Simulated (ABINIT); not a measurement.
Set up this calculation in ABINIT 10.8.3 (patched build), as the native input.

| Property | Result |
| --- | --- |
| Task | single point |
| Functional | PBE |
| Potentials or basis | JTH PAW PBE v2.0 |
| Cutoff | 599 eV |
| k mesh | 9 × 9 × 9 |
| Occupations | fermi-dirac, width 0.05 eV |
| Spin | no spin polarisation |
| Fine-grid cutoff | 1197.3 eV |

The structure of Ge3Au lies in POSCAR:

```
Ge3Au
1.0
   -2.0824450000      2.0824450000      4.5198020000
    2.0824450000     -2.0824450000      4.5198020000
    2.0824450000      2.0824450000     -4.5198020000
Au Ge
1 3
Direct
    0.0000000000      0.0000000000      0.0000000000  Au
    0.5000000000      0.5000000000      0.0000000000  Ge
    0.2500000000      0.7500000000      0.5000000000  Ge
    0.7500000000      0.2500000000      0.5000000000  Ge
```

The cell comes from a database or a generator and needn't be the stable form of this composition.

One way to write it, as run:

run.abi

```
# Pseudopotentials
pp_dirpath "./"
pseudos "Au.GGA_PBE-JTH.xml, Ge.GGA_PBE-JTH.xml"

# Structure
structure "poscar:POSCAR"
natom 4

# Plane-wave basis
ecut 22.0
pawecutdg 44.0
pawxcdev 0

# k points
kptopt 1
ngkpt 9 9 9
nshiftk 1
shiftk 0.0 0.0 0.0

# Exchange and correlation
ixc 11

# Bands and occupations
nband 32
occopt 3
tsmear 0.05 eV

# SCF cycle
nstep 100
tolvrs 1.0e-9

# Output
iomode 3
prtwf 0
prtden 0
prteig 0
prtebands 0
```

Potentials or basis: JTH PAW PBE v2.0.

The run is started by

```bash
$ abinit run.abi > log 2>&1
```

It gave:

* Pressure: -1.7 GPa
* Band gap on the k mesh: none (metal or under the smearing width)
* Valence electrons inside the program's atomic spheres: Au 9.44; Ge 12.12, 12.11

Wall time 19 min on 1 thread of Arm Neoverse V1, with other jobs on the host, peak memory 0.36 GiB.
